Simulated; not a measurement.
# H3IOSi: one molecule under many settings

Aim: run H3IOSi under a spread of inputs, and see what each costs and gives.

The runs use an electronic-structure code, Gaussian basis; the settings change from run to run.

1 further run of the same task is left out (for a known fault of the program).

### 1 The relaxed structure

The structure was relaxed beforehand with PBE0-D4 in a triple-zeta def2 set. I takes a core potential in def2 sets; no spin-orbit term is included.

6 atoms, charge 0, spin multiplicity 1.

Atoms are counted from 1 here; the program's logs count them from 0.

Bond lengths: O1–Si2 1.635 Å, O1–H4 0.959 Å, Si2–I3 2.446 Å, Si2–H5 1.482 Å, Si2–H6 1.475 Å. Angles: Si2–O1–H4 118.3°, O1–Si2–I3 111.4°, O1–Si2–H5 112.4°, O1–Si2–H6 106.3°, I3–Si2–H5 105.7°, I3–Si2–H6 108.7°, H5–Si2–H6 112.2°.

### 2 revPBE0/STO-3G

Options: high accuracy.

in.yaml reads:

```yaml
crystal:
  periodic: [false, false, false]
  atoms:
    - {symbol: O, position_ang: [-1.286067, -0.390582, 0.099844]}
    - {symbol: Si, position_ang: [0.227199, 0.209466, 0.251085]}
    - {symbol: I, position_ang: [1.840275, -1.096969, -1.043077]}
    - {symbol: H, position_ang: [-1.650487, -0.489881, -0.781466]}
    - {symbol: H, position_ang: [0.337452, 1.598179, -0.253614]}
    - {symbol: H, position_ang: [0.573727, 0.105787, 1.681228]}
basis:
  gaussian: {orbitals: STO-3G}
hamiltonian: {xc: {name: revPBE0}}
accuracy: high
output: {forces: true}
```

On the command line:

```console
$ dft run in.yaml --threads 2 --pin off --events-out ev --progress --plain --max-ram 4352MiB
```

The program printed, cut to the lines that bear on the results:

```text
Functional definition: revPBE0
  name "revPBE0"
  cite "Zhang & Yang, Phys. Rev. Lett. 80, 890 (1998) doi:10.1103/PhysRevLett.80.890"
  cite "Adamo & Barone, J. Chem. Phys. 110, 6158 (1999) doi:10.1063/1.478522"
  cite "Perdew, Burke & Ernzerhof, Phys. Rev. Lett. 77, 3865 (1996) doi:10.1103/PhysRevLett.77.3865"
[...]
680 factors; integrals over basis functions are off by at most 6.7e-9 eV
[...]
mean field -196325.97783425 eV, -7214.8466108813 hartree, gradient 7.3e-9 eV, S^2 0.000000; 0 other end points of the search recorded, 0 dependent functions left out
[...]
reference -196325.97783620 eV, -7214.8466109531 hartree; 39, 39 occupied and 5, 5 virtual orbitals, 680 factors
Total energy: -196325.97783620 eV, -7214.8466109531 hartree
Atom 0 at    -1.286067    -0.390582     0.099844 Å, force    -0.851269    -0.567420     3.345269 eV/Å
Atom 1 at     0.227199     0.209466     0.251085 Å, force     1.242605     1.156287     0.043080 eV/Å
Atom 2 at     1.840275    -1.096969    -1.043077 Å, force     0.406497    -0.234494    -0.219870 eV/Å
Atom 3 at    -1.650487    -0.489881    -0.781466 Å, force    -0.513683     0.056013    -2.845379 eV/Å
Atom 4 at     0.337452     1.598179    -0.253614 Å, force    -0.003346    -0.552050     0.341293 eV/Å
Atom 5 at     0.573727     0.105787     1.681228 Å, force    -0.280803     0.141664    -0.664392 eV/Å
Dipole moment:    -0.394400     0.329476     0.056413 e Å
```

It took 3.4 s on 2 threads of AMD EPYC, shared host.

Largest force 3.498 eV/Å, dipole 2.48 D.

### 3 wB97X-V/def2-TZVP

This run has charge -1, multiplicity 2, high accuracy, the search for lower states set to light.

Edit in.yaml of step 2 so:

```diff
@@ -10,5 +10,8 @@
 basis:
-  gaussian: {orbitals: STO-3G}
-hamiltonian: {xc: {name: revPBE0}}
+  gaussian: {orbitals: def2-TZVP}
+total_charge: -1
+magnetization: {spin_polarized: true, initial_magnetization: 1}
+hamiltonian: {xc: {name: wB97X-V}}
 accuracy: high
+scf: {lower_state_search: light}
 output: {forces: true}
```

The command is unchanged.

The program printed, cut to the lines that bear on the results:

```text
Functional definition: wB97X-V
  name "wB97X-V"
  cite "Mardirossian & Head-Gordon, Phys. Chem. Chem. Phys. 16, 9904 (2014) doi:10.1039/C3CP54374A"
  cite "Becke, J. Chem. Phys. 107, 8554 (1997) doi:10.1063/1.475007"
  cite "Vydrov & Van Voorhis, J. Chem. Phys. 133, 244103 (2010) doi:10.1063/1.3521275"
[...]
      + integral(e_c_pw_opposite_spin*poly(b97_u_opposite, cos0, cos1)) + vv10(b, c)
2444 factors; integrals over basis functions are off by at most 1.4e-8 eV
403 factors; integrals over basis functions are off by at most 1.9e-9 eV
[...]
mean field -18074.09466770 eV, -664.2107279765 hartree, gradient 2.8e-8 eV, S^2 0.754514; 2 other end points of the search recorded, 0 dependent functions left out
[...]
reference -18074.09466769 eV, -664.2107279761 hartree; 26, 25 occupied and 110, 111 virtual orbitals, 2444 factors
Total energy: -18074.09466769 eV, -664.2107279761 hartree
Atom 0 at    -1.286067    -0.390582     0.099844 Å, force    -1.737569    -0.491419    -0.045177 eV/Å
Atom 1 at     0.227199     0.209466     0.251085 Å, force    -0.028904     1.942980     1.591674 eV/Å
Atom 2 at     1.840275    -1.096969    -1.043077 Å, force     2.363134    -2.392342    -2.324021 eV/Å
Atom 3 at    -1.650487    -0.489881    -0.781466 Å, force     0.253250    -0.059023    -0.036327 eV/Å
Atom 4 at     0.337452     1.598179    -0.253614 Å, force    -0.460713     0.690368     0.215184 eV/Å
Atom 5 at     0.573727     0.105787     1.681228 Å, force    -0.389198     0.309436     0.598666 eV/Å
Dipole moment:    -0.122593    -0.169136    -0.364311 e Å
```

Wall time 2 min (2 threads of AMD EPYC, shared host); peak memory 1.2 GiB.

Largest force 4.088 eV/Å, ⟨S²⟩ 0.755.

### 4 PBE0-DH/ANO-RCC-VTZP

This run has coordinates scaled by 0.92, high accuracy.

in.yaml reads:

```yaml
crystal:
  periodic: [false, false, false]
  atoms:
    - {symbol: O, position_ang: [-1.183181, -0.359335, 0.091857]}
    - {symbol: Si, position_ang: [0.209023, 0.192709, 0.230998]}
    - {symbol: I, position_ang: [1.693053, -1.009211, -0.959631]}
    - {symbol: H, position_ang: [-1.518448, -0.450690, -0.718949]}
    - {symbol: H, position_ang: [0.310456, 1.470325, -0.233324]}
    - {symbol: H, position_ang: [0.527829, 0.097324, 1.546729]}
basis:
  gaussian: {orbitals: ANO-RCC-VTZP}
hamiltonian: {xc: {name: PBE0-DH}}
accuracy: high
```

Launched as before.

The program printed, cut to the lines that bear on the results:

```text
Functional definition: PBE0-DH
  name "PBE0-DH"
  cite "Brémond & Adamo, J. Chem. Phys. 135, 024106 (2011) doi:10.1063/1.3604569"
  cite "Perdew, Burke & Ernzerhof, Phys. Rev. Lett. 77, 3865 (1996) doi:10.1103/PhysRevLett.77.3865"
[...]
3119 factors; integrals over basis functions are off by at most 5.0e-9 eV
[...]
mean field -203595.61622626 eV, -7482.0008942498 hartree, gradient 2.9e-8 eV, S^2 0.000000; 0 other end points of the search recorded, 0 dependent functions left out
24 core orbitals not correlated: weight in the atoms' cores, before any rotation towards them, 1.000 or more for the frozen orbitals, at most 0.000 for the correlated occupied ones
reference -203595.61622920 eV, -7482.0008943581 hartree; 15, 15 occupied and 135, 135 virtual orbitals, 3119 factors
second order -31.16572946 eV of doubles, -0.00000000 eV of singles
Total energy: -203599.51194539 eV, -7482.1440592871 hartree
Relativity: scalar
```

It took 2.4 min on 2 threads of AMD EPYC, shared host; peak memory 1 GiB.

### 5 PBE/def2-SVP

Options: multiplicity 3, a point charge of 0.50 e beside it, D3(BJ) dispersion.

in.yaml reads:

```yaml
crystal:
  periodic: [false, false, false]
  atoms:
    - {symbol: O, position_ang: [-1.286067, -0.390582, 0.099844]}
    - {symbol: Si, position_ang: [0.227199, 0.209466, 0.251085]}
    - {symbol: I, position_ang: [1.840275, -1.096969, -1.043077]}
    - {symbol: H, position_ang: [-1.650487, -0.489881, -0.781466]}
    - {symbol: H, position_ang: [0.337452, 1.598179, -0.253614]}
    - {symbol: H, position_ang: [0.573727, 0.105787, 1.681228]}
basis:
  gaussian: {orbitals: def2-SVP, point_charges: [{charge: 0.50, position_ang: [5.287, -0.601, -0.240]}]}
magnetization: {spin_polarized: true, initial_magnetization: 2}
hamiltonian: {xc: {name: PBE}, dispersion: d3bj}
```

The command is unchanged.

The program printed:

```text
Functional definition: PBE
  name "PBE"
  cite "Perdew, Burke & Ernzerhof, Phys. Rev. Lett. 77, 3865 (1996) doi:10.1103/PhysRevLett.77.3865"
  parent pbe
  parameter kappa = 0.804
  parameter beta = 0.06672455060314922
  exchange = pbe_x(kappa = kappa, mu = beta*pi^2/3)
  correlation = pbe_c(beta = beta)
829 factors; their error is unknown
mean field evaluation 1: about -18053.6801 eV, gradient 3.9e1 eV
mean field evaluation 2: about -17987.2738 eV, gradient 1.2e2 eV
mean field evaluation 4: about -18057.0732 eV, gradient 1.7e1 eV
mean field evaluation 8: about -18059.9487 eV, gradient 6.1e-1 eV
mean field evaluation 16: about -18059.9137 eV, gradient 5.2e-4 eV
mean field evaluation 32: about -18057.7132 eV, gradient 1.2e1 eV
mean field evaluation 64: about -18059.1401 eV, gradient 6.9e-1 eV
mean field -18059.91367903 eV, -663.6895862551 hartree, gradient 3.7e-6 eV, S^2 2.001495; 10 other end points of the search recorded, 0 dependent functions left out
reference -18059.91370863 eV, -663.6895873429 hartree; 26, 24 occupied and 47, 49 virtual orbitals, 829 factors
Total energy: -18060.04066377 eV, -663.6942528582 hartree
```

Run time: 6 s. Hardware: 2 threads of AMD EPYC, shared host.

⟨S²⟩ 2.001.

### 6 wB97/def2-TZVPP

Set apart from the defaults: high accuracy.

Edit in.yaml of step 5 so:

```diff
@@ -10,4 +10,4 @@
 basis:
-  gaussian: {orbitals: def2-SVP, point_charges: [{charge: 0.50, position_ang: [5.287, -0.601, -0.240]}]}
-magnetization: {spin_polarized: true, initial_magnetization: 2}
-hamiltonian: {xc: {name: PBE}, dispersion: d3bj}
+  gaussian: {orbitals: def2-TZVPP}
+hamiltonian: {xc: {name: wB97}}
+accuracy: high
```

Launched as before.

The program printed, cut to the lines that bear on the results:

```text
Functional definition: wB97
  name "wB97"
  cite "Chai & Head-Gordon, J. Chem. Phys. 128, 084106 (2008) doi:10.1063/1.2834918"
  cite "Becke, J. Chem. Phys. 107, 8554 (1997) doi:10.1063/1.475007"
[...]
  # The coefficients of nought are those of the uniform gas.
[...]
      + integral(e_c_pw_opposite_spin*poly(b97_u_opposite, 1, cos1, cos2, cos3, cos4))
2870 factors; integrals over basis functions are off by at most 1.2e-8 eV
608 factors; integrals over basis functions are off by at most 2.0e-9 eV
[...]
mean field -18078.64475754 eV, -664.3779406941 hartree, gradient 8.0e-8 eV, S^2 0.000000; 0 other end points of the search recorded, 0 dependent functions left out
reference -18078.64475665 eV, -664.3779406612 hartree; 25, 25 occupied and 140, 140 virtual orbitals, 2870 factors
Total energy: -18078.64475665 eV, -664.3779406612 hartree
```

Wall time 31 s (2 threads of AMD EPYC, shared host); peak memory 0.89 GiB.

### 7 RPBE/x2c-TZVPPall

Options: atoms shaken by 0.15 Å.

in.yaml reads:

```yaml
crystal:
  periodic: [false, false, false]
  atoms:
    - {symbol: O, position_ang: [-1.012598, -0.372956, 0.183943]}
    - {symbol: Si, position_ang: [0.378974, -0.060380, -0.027889]}
    - {symbol: I, position_ang: [1.888867, -1.124747, -0.895670]}
    - {symbol: H, position_ang: [-1.500112, -0.439796, -0.645559]}
    - {symbol: H, position_ang: [0.437959, 1.681766, -0.203890]}
    - {symbol: H, position_ang: [0.554863, -0.090222, 1.579754]}
basis:
  gaussian: {orbitals: x2c-TZVPPall}
hamiltonian: {xc: {name: RPBE}}
output: {forces: true}
```

Launched as before.

The program printed, cut to the lines that bear on the results:

```text
Functional definition: RPBE
  name "RPBE"
  cite "Hammer, Hansen & Nørskov, Phys. Rev. B 59, 7413 (1999) doi:10.1103/PhysRevB.59.7413"
  cite "Perdew, Burke & Ernzerhof, Phys. Rev. Lett. 77, 3865 (1996) doi:10.1103/PhysRevLett.77.3865"
[...]
1121 factors; their error is unknown
[...]
mean field -203618.96992195 eV, -7482.8591267367 hartree, gradient 3.6e-5 eV, S^2 0.000000; 0 other end points of the search recorded, 0 dependent functions left out
[...]
reference -203618.96995194 eV, -7482.8591278390 hartree; 39, 39 occupied and 136, 136 virtual orbitals, 1121 factors
Total energy: -203618.96995194 eV, -7482.8591278390 hartree
Relativity: scalar
Atom 0 at    -1.012598    -0.372956     0.183943 Å, force   -11.639823    -3.290141    -0.403079 eV/Å
Atom 1 at     0.378974    -0.060380    -0.027889 Å, force     4.257598    11.149837     7.151148 eV/Å
Atom 2 at     1.888867    -1.124747    -0.895670 Å, force     7.519384    -5.574963    -5.007681 eV/Å
Atom 3 at    -1.500112    -0.439796    -0.645559 Å, force    -1.145378    -0.161640    -0.136115 eV/Å
Atom 4 at     0.437959     1.681766    -0.203890 Å, force     0.174086    -2.196103    -0.457623 eV/Å
Atom 5 at     0.554863    -0.090222     1.579754 Å, force     0.834133     0.073010    -1.146650 eV/Å
Dipole moment:    -0.051250    -0.326570    -0.536543 e Å
```

Run time: 4.3 s. Hardware: 2 threads of AMD EPYC, shared host.

Largest force 13.913 eV/Å, dipole 3.03 D.

### 8 B2PLYP/STO-3G

This run has atoms shaken by 0.03 Å, high accuracy.

in.yaml reads:

```yaml
crystal:
  periodic: [false, false, false]
  atoms:
    - {symbol: O, position_ang: [-1.295389, -0.332896, 0.162165]}
    - {symbol: Si, position_ang: [0.212478, 0.198247, 0.231013]}
    - {symbol: I, position_ang: [1.839076, -1.151913, -0.969791]}
    - {symbol: H, position_ang: [-1.620939, -0.461009, -0.811664]}
    - {symbol: H, position_ang: [0.347247, 1.635687, -0.232732]}
    - {symbol: H, position_ang: [0.571908, 0.064505, 1.672043]}
basis:
  gaussian: {orbitals: STO-3G}
hamiltonian: {xc: {name: B2PLYP}}
accuracy: high
output: {forces: true}
```

The command is unchanged.

The program printed, cut to the lines that bear on the results:

```text
Functional definition: B2PLYP
  name "B2PLYP"
  cite "Grimme, J. Chem. Phys. 124, 034108 (2006) doi:10.1063/1.2148954"
  cite "Becke, Phys. Rev. A 38, 3098 (1988) doi:10.1103/PhysRevA.38.3098"
  cite "Lee, Yang & Parr, Phys. Rev. B 37, 785 (1988) doi:10.1103/PhysRevB.37.785"
[...]
680 factors; integrals over basis functions are off by at most 2.4e-8 eV
[...]
mean field -196308.44933241 eV, -7214.2024503202 hartree, gradient 2.8e-8 eV, S^2 0.000000; 0 other end points of the search recorded, 0 dependent functions left out
24 core orbitals not correlated: weight in the atoms' cores, before any rotation towards them, 1.000 or more for the frozen orbitals, at most 0.000 for the correlated occupied ones
reference -196308.44935222 eV, -7214.2024510481 hartree; 15, 15 occupied and 5, 5 virtual orbitals, 680 factors
second order -2.99415111 eV of doubles, -0.00000000 eV of singles
[...]
Total energy: -196309.25777302 eV, -7214.2321599646 hartree
Atom 0 at    -1.295389    -0.332896     0.162165 Å, force    -3.830998    -1.552124    -1.385417 eV/Å
Atom 1 at     0.212478     0.198247     0.231013 Å, force     3.280587     2.668726     1.378493 eV/Å
Atom 2 at     1.839076    -1.151913    -0.969791 Å, force     0.457935    -0.356783    -0.494698 eV/Å
Atom 3 at    -1.620939    -0.461009    -0.811664 Å, force     0.497693     0.348524     1.207896 eV/Å
Atom 4 at     0.347247     1.635687    -0.232732 Å, force    -0.059271    -1.454602     0.409564 eV/Å
Atom 5 at     0.571908     0.064505     1.672043 Å, force    -0.345945     0.346259    -1.115838 eV/Å
Dipole moment:    -0.372632     0.302049    -0.021391 e Å
```

Run time: 7.5 s. Hardware: 2 threads of AMD EPYC, shared host.

Largest force 4.448 eV/Å, dipole 2.31 D.

### 9 All runs side by side

| level | charge | multiplicity | geometry | functions | energy (eV) | time |
| --- | --- | --- | --- | --- | --- | --- |
| revPBE0/STO-3G | 0 | 1 | relaxed | 44 | -196325.978 | 3.4 s |
| wB97X-V/def2-TZVP | -1 | 2 | relaxed | 136 | -18074.095 | 2 min |
| PBE0-DH/ANO-RCC-VTZP | 0 | 1 | scaled | 174 | -203599.512 | 2.4 min |
| PBE/def2-SVP | 0 | 3 | relaxed, point charge | 73 | -18060.041 | 6 s |
| wB97/def2-TZVPP | 0 | 1 | relaxed | 165 | -18078.645 | 31 s |
| RPBE/x2c-TZVPPall | 0 | 1 | shaken | 175 | -203618.970 | 4.3 s |
| B2PLYP/STO-3G | 0 | 1 | shaken | 44 | -196309.258 | 7.5 s |

### 10 Outcome

```
                                         quantity                          value
                                             runs                              7
                                         quickest          revPBE0/STO-3G, 3.4 s
                                          slowest  PBE0-DH/ANO-RCC-VTZP, 2.4 min
spread of total energies, same state and geometry                    178247.3 eV
```

What this shows: PBE0-DH/ANO-RCC-VTZP took 42 times as long as revPBE0/STO-3G. The jobs differ in tasks and options as well as level. Total energies at one charge and spin differ by 178247 eV between levels, so only differences within one level mean anything. At the PBE0-D4/def2-TZVP geometry and in the same state, runs without warnings or point charges leave forces up to 3.50 eV/Å (revPBE0/STO-3G), against 13.9 eV/Å where the atoms were moved.
